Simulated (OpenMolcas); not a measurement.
# Ag⁵⁺ among point charges: CASSCF and CASPT2 levels and susceptibility, part 2 of 2

How does a field of 6 point charges split the states of Ag⁵⁺, and what χT follows?

OpenMolcas 26.06; ANO-RCC-VDZP, DKH2, active space 6 electrons in 5 orbitals (4d), orbitals: per spin and parity. Surroundings: 6 point charges of -1.7 e arranged as an octahedron (Oh), 2.06 Å from the ion. Earlier steps stand in the parts before.

### Step 7. CASPT2: IPEA 0.25, imaginary shift 0.1 (closed shells correlated: 4s 4p)

a.inp

```
>>> COPY JOB001 $Project.JobIph
&CASPT2
Multistate=5 1 2 3 4 5
NoMult
Frozen=8 6
IPEA=0.25
Imaginary=0.1
MaxIter=60
WThr=0.0 0.3 0.05
PrWF=0.5
NoMix
>>> COPY JOB002 $Project.JobIph
&CASPT2
Multistate=45 1 2 3 4 5 6 7 8 9 10 11 12 13 14 15 16 17 18 19 20 21 22
23 24 25 26 27 28 29 30 31 32 33 34 35 36 37 38 39 40 41 42 43 44 45
NoMult
Frozen=8 6
IPEA=0.25
Imaginary=0.1
MaxIter=60
WThr=0.0 0.3 0.05
PrWF=0.5
NoMix
>>> COPY JOB003 $Project.JobIph
&CASPT2
Multistate=50 1 2 3 4 5 6 7 8 9 10 11 12 13 14 15 16 17 18 19 20 21 22
23 24 25 26 27 28 29 30 31 32 33 34 35 36 37 38 39 40 41 42 43 44 45 46
47 48 49 50
NoMult
Frozen=8 6
IPEA=0.25
Imaginary=0.1
MaxIter=60
WThr=0.0 0.3 0.05
PrWF=0.5
NoMix
```

Output:

```text
Orbital specifications:
      -----------------------

      Symmetry species                           1   2
                                                ag  au
      Frozen orbitals                            8   6
      Inactive orbitals                          1   3
      Active orbitals                            5   0
      Secondary orbitals                         7  13
      Deleted orbitals                           0   0
      Number of basis functions                 21  22
Type of calculation                        SS-CASPT2
      Fock operator                              state-specific
      IPEA shift                                 0.25
      Real shift                                 0.00
      Imaginary shift                            0.10
      The input orbitals will be transformed to quasi-canonical
Reference energy:       -5318.5700408671
      E2 (Non-variational):      -0.2110724547
      Shift correction:          -0.0000611140
      E2 (Variational):          -0.2111335687
      Total energy:           -5318.7811744358
      Residual norm:              0.0000000348
      Reference weight:           0.96632
      Contributions to the CASPT2 correlation energy
      Active & Virtual Only:         -0.0591460155
      One Inactive Excited:          -0.1047903559
      Two Inactive Excited:          -0.0471360834
Reference energy:       -5318.5700408671
      E2 (Non-variational):      -0.2110709257
      Shift correction:          -0.0000610976
      E2 (Variational):          -0.2111320233
      Total energy:           -5318.7811728904
      Residual norm:              0.0000000345
      Reference weight:           0.96632
      Contributions to the CASPT2 correlation energy
      Active & Virtual Only:         -0.0591447637
      One Inactive Excited:          -0.1047900657
      Two Inactive Excited:          -0.0471360963
::    CASPT2 Root  1     Total energy:  -5318.78117444
::    CASPT2 Root  2     Total energy:  -5318.78117289
::    CASPT2 Root  3     Total energy:  -5318.78117316
::    CASPT2 Root  4     Total energy:  -5318.76402495
::    CASPT2 Root  5     Total energy:  -5318.76402240
Orbital specifications:
      -----------------------

      Symmetry species                           1   2
                                                ag  au
      Frozen orbitals                            8   6
      Inactive orbitals                          1   3
      Active orbitals                            5   0
      Secondary orbitals                         7  13
      Deleted orbitals                           0   0
      Number of basis functions                 21  22
Type of calculation                        SS-CASPT2
      Fock operator                              state-specific
      IPEA shift                                 0.25
      Real shift                                 0.00
      Imaginary shift                            0.10
      The input orbitals will be transformed to quasi-canonical
Reference energy:       -5318.4733037958
      E2 (Non-variational):      -0.2148173604
      Shift correction:          -0.0000610042
      E2 (Variational):          -0.2148783646
      Total energy:           -5318.6881821604
      Residual norm:              0.0000005105
      Reference weight:           0.96598
      Contributions to the CASPT2 correlation energy
      Active & Virtual Only:         -0.0584354264
      One Inactive Excited:          -0.1107162590
      Two Inactive Excited:          -0.0456656750
Reference energy:       -5318.4733037958
      E2 (Non-variational):      -0.2149218997
      Shift correction:          -0.0000611012
      E2 (Variational):          -0.2149830009
      Total energy:           -5318.6882867967
      Residual norm:              0.0000005092
      Reference weight:           0.96594
      Contributions to the CASPT2 correlation energy
      Active & Virtual Only:         -0.0584684491
      One Inactive Excited:          -0.1107657492
      Two Inactive Excited:          -0.0456877013
::    CASPT2 Root  1     Total energy:  -5318.68818216
::    CASPT2 Root  2     Total energy:  -5318.68828680
::    CASPT2 Root  3     Total energy:  -5318.68851427
::    CASPT2 Root  4     Total energy:  -5318.68140184
::    CASPT2 Root  5     Total energy:  -5318.68137617
::    CASPT2 Root  6     Total energy:  -5318.68211933
::    CASPT2 Root  7     Total energy:  -5318.67789636
::    CASPT2 Root  8     Total energy:  -5318.67792291
::    CASPT2 Root  9     Total energy:  -5318.67782627
::    CASPT2 Root 10     Total energy:  -5318.67014528
::    CASPT2 Root 11     Total energy:  -5318.67018391
::    CASPT2 Root 12     Total energy:  -5318.67302927
::    CASPT2 Root 13     Total energy:  -5318.67257329
::    CASPT2 Root 14     Total energy:  -5318.67302210
::    CASPT2 Root 15     Total energy:  -5318.66652294
::    CASPT2 Root 16     Total energy:  -5318.66657898
::    CASPT2 Root 17     Total energy:  -5318.66650572
::    CASPT2 Root 18     Total energy:  -5318.65784071
::    CASPT2 Root 19     Total energy:  -5318.65787119
::    CASPT2 Root 20     Total energy:  -5318.65794939
::    CASPT2 Root 21     Total energy:  -5318.66106972
::    CASPT2 Root 22     Total energy:  -5318.65857715
::    CASPT2 Root 23     Total energy:  -5318.65856701
::    CASPT2 Root 24     Total energy:  -5318.65857455
::    CASPT2 Root 25     Total energy:  -5318.65045808
::    CASPT2 Root 26     Total energy:  -5318.65028778
::    CASPT2 Root 27     Total energy:  -5318.64326113
::    CASPT2 Root 28     Total energy:  -5318.63995002
::    CASPT2 Root 29     Total energy:  -5318.63999975
::    CASPT2 Root 30     Total energy:  -5318.64000325
Orbital specifications:
      -----------------------

      Symmetry species                           1   2
                                                ag  au
      Frozen orbitals                            8   6
      Inactive orbitals                          1   3
      Active orbitals                            5   0
      Secondary orbitals                         7  13
      Deleted orbitals                           0   0
      Number of basis functions                 21  22
Type of calculation                        SS-CASPT2
      Fock operator                              state-specific
      IPEA shift                                 0.25
      Real shift                                 0.00
      Imaginary shift                            0.10
      The input orbitals will be transformed to quasi-canonical
Reference energy:       -5318.4342239612
      E2 (Non-variational):      -0.2121103121
      Shift correction:          -0.0000572901
      E2 (Variational):          -0.2121676022
      Total energy:           -5318.6463915634
      Residual norm:              0.0000001827
      Reference weight:           0.96718
      Contributions to the CASPT2 correlation energy
      Active & Virtual Only:         -0.0575409769
      One Inactive Excited:          -0.1086625751
      Two Inactive Excited:          -0.0459067601
Reference energy:       -5318.4244948303
      E2 (Non-variational):      -0.2152527648
      Shift correction:          -0.0000611932
      E2 (Variational):          -0.2153139579
      Total energy:           -5318.6398087882
      Residual norm:              0.0000003304
      Reference weight:           0.96588
      Contributions to the CASPT2 correlation energy
      Active & Virtual Only:         -0.0574169360
      One Inactive Excited:          -0.1143143531
      Two Inactive Excited:          -0.0435214756
::    CASPT2 Root  1     Total energy:  -5318.64639156
::    CASPT2 Root  2     Total energy:  -5318.63980879
::    CASPT2 Root  3     Total energy:  -5318.63866917
::    CASPT2 Root  4     Total energy:  -5318.63977437
::    CASPT2 Root  5     Total energy:  -5318.63049751
::    CASPT2 Root  6     Total energy:  -5318.63039301
::    CASPT2 Root  7     Total energy:  -5318.63040361
::    CASPT2 Root  8     Total energy:  -5318.62452264
::    CASPT2 Root  9     Total energy:  -5318.62463557
::    CASPT2 Root 10     Total energy:  -5318.62327520
::    CASPT2 Root 11     Total energy:  -5318.61808419
::    CASPT2 Root 12     Total energy:  -5318.61788794
::    CASPT2 Root 13     Total energy:  -5318.61799030
::    CASPT2 Root 14     Total energy:  -5318.61786843
::    CASPT2 Root 15     Total energy:  -5318.61931382
::    CASPT2 Root 16     Total energy:  -5318.61920405
::    CASPT2 Root 17     Total energy:  -5318.61920200
::    CASPT2 Root 18     Total energy:  -5318.60988094
::    CASPT2 Root 19     Total energy:  -5318.60991451
::    CASPT2 Root 20     Total energy:  -5318.60550391
::    CASPT2 Root 21     Total energy:  -5318.60557104
::    CASPT2 Root 22     Total energy:  -5318.60549887
::    CASPT2 Root 23     Total energy:  -5318.60320312
::    CASPT2 Root 24     Total energy:  -5318.60314939
::    CASPT2 Root 25     Total energy:  -5318.60319340
::    CASPT2 Root 26     Total energy:  -5318.59322194
::    CASPT2 Root 27     Total energy:  -5318.58594189
::    CASPT2 Root 28     Total energy:  -5318.58598231
::    CASPT2 Root 29     Total energy:  -5318.56630813
::    CASPT2 Root 30     Total energy:  -5318.56197346
```

Time for this run: 5 s (1 thread, shared host).

SS-CASPT2: lowest energy less the reference's lowest, -0.2111 hartree; reference weights 0.958 to 0.967.

States without spin-orbit coupling:

```csv
state,degeneracy,E (cm-1),free-ion L (%)
5T2,3,0,D (100)
5E,2,3764,D (100)
3T1,3,20377,H (76)
3T2,3,21847,H (88)
3T1,3,22670,H (69)
3T1,3,23769,P (67)
3E,2,24364,H (93)
3T2,3,25160,G (59)
3A2,1,26360,F (100)
3T2,3,26908,F (57)
3T1,3,27058,F (45)
3E,2,28707,G (91)
1A1,1,29581,I (56)
3A1,1,30268,G (100)
3T1,3,30987,G (62)
1T1,3,31112,I (74)
1T2,3,33084,I (97)
3T2,3,34035,D (97)
1E,2,34368,G (56)
1A1,1,34655,G (48)
1T1,3,35540,G (73)
1A2,1,35794,I (99)
1T2,3,35831,I (87)
3E,2,36081,D (98)
```

With spin-orbit coupling:

| E (cm-1) | Degeneracy | Label | 2S+1 |
| --- | --- | --- | --- |
| 0 | 3 | T2 | 5 |
| 520 | 2 | E | 5 |
| 710 | 3 | T1 | 5 |
| 1130 | 1 | A1 | 5 |
| 2700 | 3 | T1 | 5 |
| 3100 | 3 | T2 | 5 |
| 6090 | 1 | A2 | 5 |
| 6310 | 3 | T2 | 5 |
| 6490 | 2 | E | 5 |
| 6990 | 3 | T1 | 5 |
| 7320 | 1 | A1 | 5 |
| 20330 | 1 | A1 | 3 |
| 20740 | 2 | E | 3 |
| 21230 | 3 | T2 | 3 |
| 21560 | 3 | T1 | 3 |
| 22840 | 2 | E | 3 |
| 22900 | 3 | T1 | 3 |
| 23090 | 1 | A2 | 3 |
| 23180 | 3 | T2 | 3 |
| 23400 | 2 | E | 3 |
| 23910 | 3 | T2 | 3 |
| 24140 | 3 | T2 | 3 |
| 24290 | 3 | T1 | 3 |
| 24740 | 1 | A1 | 3 |

Powder χT (cm³ K/mol): 3.55 at 2 K, 3.56 at 5 K, 3.58 at 10 K, 3.63 at 20 K, 3.76 at 50 K, 3.98 at 100 K, 4.19 at 150 K, 4.38 at 200 K, 4.53 at 250 K, 4.66 at 300 K.

### Step 8. The methods side by side

A. CASSCF
B. SS-CASPT2, IPEA 0.25, imaginary shift 0.1 (closed shells correlated: 4s 4p)

```
method  ground state  first state of that spin (cm-1)  first gap with spin-orbit (cm-1)  χT at 300 K
     A           5T2                          5E 3591                             499.1         4.71
     B           5T2                          5E 3764                             517.1         4.66
```

### Step 9. Outcome

The summary covers parts 1 to 2.

```
                                            quantity                                                                        value
                                              method  SS-CASPT2, IPEA 0.25, imaginary shift 0.1 (closed shells correlated: 4s 4p)
                              spin-free ground state                                              5T2, 3-fold in its orbital part
first state of the same spin within the active space                                                              5E at 3760 cm⁻¹
                                        lowest level                                                                    3-fold T2
                                          next level                                                                   517.1 cm⁻¹
                                         χT at 300 K                                                               4.66 cm³ K/mol
                           effective moment at 300 K                                                                      6.10 μB
```

Cost by method:

| method | time of its own steps | time with the reference |
| --- | --- | --- |
| A. CASSCF | 21 s | 21 s |
| B. SS-CASPT2, IPEA 0.25, imaginary shift 0.1, +4s 4p | 5 s | 26 s |

Times are of one thread on a shared host.

What this shows: The spin-free ground state (5T2) comes to 100 % from free-ion D terms and keeps the highest spin of the shell. χT at 300 K is 4.66, against 3.01 cm³ K/mol for the spin alone, so orbital moment adds to it. An active space of the d shell alone favours high spin; real ions in strong fields can be low spin. CASPT2 does not keep the components of a term degenerate, and the means are used. The field of point charges can differ much from that of real complexes. With metal d orbitals alone active, the gaps between spin states are rough; where two lie within a few thousand cm-1, their order is open. This is an electrostatic model: the charges have no orbitals.

Run times: of two timed runs behind this, the shorter took 5 s of wall time and the longer 21 s, on one thread (processor not recorded).
